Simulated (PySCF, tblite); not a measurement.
# 2-acetyl-1-fluorobenzene: infrared bands and NMR shifts

Wanted: the infrared bands and NMR shifts of 2-acetyl-1-fluorobenzene (`CC(=O)c1ccccc1F`), by calculation.

The runs use tblite 0.8.0 and PySCF 2.14.0, with density-fitted response routines of our own; the level of theory stands in each step. All values are computed, except where a source is named. Atoms are numbered from 0 throughout.

## 1. The starting structure

17 atoms, charge 0, multiplicity 1; geometry from: GFN2-xTB.

Bonds of the start (Å): C0–C1 1.50, C1–O2 1.21, C1–C3 1.49, C3–C4 1.40, C4–C5 1.38, C5–C6 1.39, C6–C7 1.38, C7–C8 1.38, C8–F9 1.35, C8–C3 1.39, C0–H10 1.09, C0–H11 1.09, C0–H12 1.09, C4–H13 1.08, C5–H14 1.08, C6–H15 1.08, C7–H16 1.08.

## 2. Infrared spectrum with GFN2-xTB

Job settings and geometry (Å):

```
{"job": {"kind": "ir", "xc": "GFN2-xTB", "basis": "xTB"}, "charge": 0, "multiplicity": 1}
C      2.678519    -0.027963     0.477339
C      1.677580     0.285852    -0.597622
O      2.017304     0.673346    -1.692968
C      0.227879     0.107237    -0.283003
C     -0.682116     0.407988    -1.301198
C     -2.043955     0.280503    -1.122798
C     -2.541162    -0.157211     0.095096
C     -1.669405    -0.463614     1.123777
C     -0.305665    -0.330484     0.928761
F      0.488106    -0.646141     1.972605
H      2.503126     0.596189     1.351090
H      2.587889    -1.067458     0.785749
H      3.680336     0.152970     0.096152
H     -0.273880     0.747363    -2.241642
H     -2.719148     0.520947    -1.929540
H     -3.604539    -0.260888     0.246357
H     -2.027868    -0.806606     2.081935
```

**Question.** This job is followed by: GIAO PBE0/pcSseg-1 NMR shielding, non-relativistic, gas phase. Predict these results of the whole session: strongest single infrared mode (GFN2-xTB); zero-point energy (GFN2-xTB); ¹³C shifts against TMS (PBE0/pcSseg-1); ¹H shifts against TMS (PBE0/pcSseg-1, means over atoms taken as alike); ¹⁷O shifts against H2O (PBE0/pcSseg-1); ¹⁹F shifts against CFCl3 (PBE0/pcSseg-1).

**Answer**, as computed:

| quantity | value |
| --- | --- |
| strongest single infrared mode (GFN2-xTB) | 1725 cm⁻¹, 292 km/mol |
| zero-point energy (GFN2-xTB) | 79.1 kcal/mol |
| ¹³C shifts against TMS (PBE0/pcSseg-1) | 197.6, 173.5, 141.1, 139.1, 129.7, 127.7, 122.7, 35.0 ppm |
| ¹H shifts against TMS (PBE0/pcSseg-1, means over atoms taken as alike) | 8.68, 7.80, 7.56, 7.45, 2.74 ppm |
| ¹⁷O shifts against H2O (PBE0/pcSseg-1) | 643.0 ppm |
| ¹⁹F shifts against CFCl3 (PBE0/pcSseg-1) | -110.1 ppm |
| measured, and computed on the same scale | F9 δ -110.3, -110.1 ppm |

**Reading.** The lowest mode is slightly imaginary (17i cm⁻¹), a soft motion within the noise of the Hessian, so the minimum is not strictly shown. The strongest single mode, at 1725 cm⁻¹, moves mainly C1 and O2. GFN2-xTB is a fitted tight-binding method: band positions and strengths are rough. Its intensities can rank the bands wrongly. The most deshielded carbon is C1 (ketone carbonyl carbon), at 197.6 ppm: low-lying n→π* states of the double bond to the heteroatom give a large paramagnetic term (-254 ppm). At PBE0/pcSseg-1: The largest span, 1229 ppm, is at O2, where the paramagnetic term is -708 ppm. The one measured ¹⁹F shift is missed by +0.2 ppm (computed less measured, unscaled). Vibration, temperature and solvent are missing from the calculation, and it holds one conformer, so part of the miss against the measured shifts is not the functional's. NICS(1)zz of -27 ppm above the planar ring from C3 marks a diatropic (aromatic) ring current.

**Sources of the measured values.**

From G. Saielli, R. Bini, A. Bagno, Computational 19F NMR. 2. Organic compounds, RSC Adv. 2014, ESI (exp. from Berger-Braun-Kalinowski 1994 and Everett 1995): ¹⁹F shift of F9 against CFCl3 (phase not stated) -110.3 ppm.

One of the runs behind this, the PBE0/pcSseg-1 NMR shielding run (17 atoms in its input), took 55 s of wall time on one thread (processor not recorded).
